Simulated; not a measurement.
# The series with 57 electrons, La to Po²⁷⁺

An exercise on one series of results from a longer session: the logs are not shown, and one member is left open.

Method: scalar-relativistic Kohn-Sham, BLYP, spin-polarised, spherical densities, point nucleus; open shells are filled with parallel spins first. Code: a radial shooting solver on a logarithmic mesh, Libxc functionals.

## The system

```
electrons     : 57
ions          : La, Nd³⁺, Eu⁶⁺, Dy⁹⁺, Tm¹²⁺, Hf¹⁵⁺, Re¹⁸⁺, Pt²¹⁺, Tl²⁴⁺, Po²⁷⁺
configuration : NIST ground configuration of each
```

Set-up of the first run:

Input:

```text
Z 57
configuration [Xe] 5d1 6s2
relativity scalar-relativistic
functional b88,lyp
spin polarised
nucleus point
c 137.035999084
```

Among the steps run: La, [Xe] 5d1 6s2; Nd³⁺, [Xe] 4f3; Eu⁶⁺, [Kr] 4d10 4f5 5s2 5p4; Dy⁹⁺, [Kr] 4d10 4f8 5s2 5p1; Tm¹²⁺, [Kr] 4d10 4f9 5s2; Hf¹⁵⁺, [Kr] 4d10 4f11; Re¹⁸⁺, [Kr] 4d10 4f11; Pt²¹⁺, [Kr] 4d10 4f11; Tl²⁴⁺, [Kr] 4d10 4f11; Po²⁷⁺, [Kr] 4d10 4f11.

One table of the session follows, with a row left open; its other results are not shown here.

| ion | E (hartree) | ε(4s down) (eV) | ε(4p up) (eV) | ε(4p down) (eV) | ε(4d up) (eV) |
| --- | --- | --- | --- | --- | --- |
| La | -8494.0213 | -265.98 | -199.59 | -199.56 | -103.52 |
| Nd³⁺ | -9623.3827 | -332.00 | -257.41 | -254.96 | -147.89 |
| Eu⁶⁺ | -10836.1793 | -430.83 | -346.85 | -341.82 | -222.71 |
| Dy⁹⁺ | -12135.3483 | -536.95 | -441.03 | -434.84 | -301.72 |
| Tm¹²⁺ | -13523.6605 | -676.52 | -564.53 | -558.97 | -408.05 |
| Hf¹⁵⁺ | -15000.7731 | -826.31 | -695.13 | -691.59 | -520.70 |
| Re¹⁸⁺ | -16571.8681 | -1013.1 | -861.77 | -857.90 | -667.10 |
| Pt²¹⁺ | -18237.3113 | -1221.4 | -1046.9 | -1042.7 | -830.54 |
| Tl²⁴⁺ | -19999.9804 | -1451.3 | -1250.2 | -1245.7 | -1010.7 |
| Po²⁷⁺ | ? | ? | ? | ? | ? |

**Question.** Estimate the row for Po²⁷⁺.

**Answer.** E (hartree): -21863.1522; ε(4s down) (eV): -1703.4; ε(4p up) (eV): -1471.6; ε(4p down) (eV): -1466.9; ε(4d up) (eV): -1207.2. In the column «E (hartree)» it is the lowest.

What this shows: Between La and Po²⁷⁺, 4d down binds 11.6 times more strongly and its mean radius falls by a factor 1.93. The order of these tabulated levels, which need not hold every outer shell, does not change along the series.

Cost: 10 timed runs behind this took 0.23 to 0.29 s of wall time each (median 0.26 s), on one thread (processor not recorded).
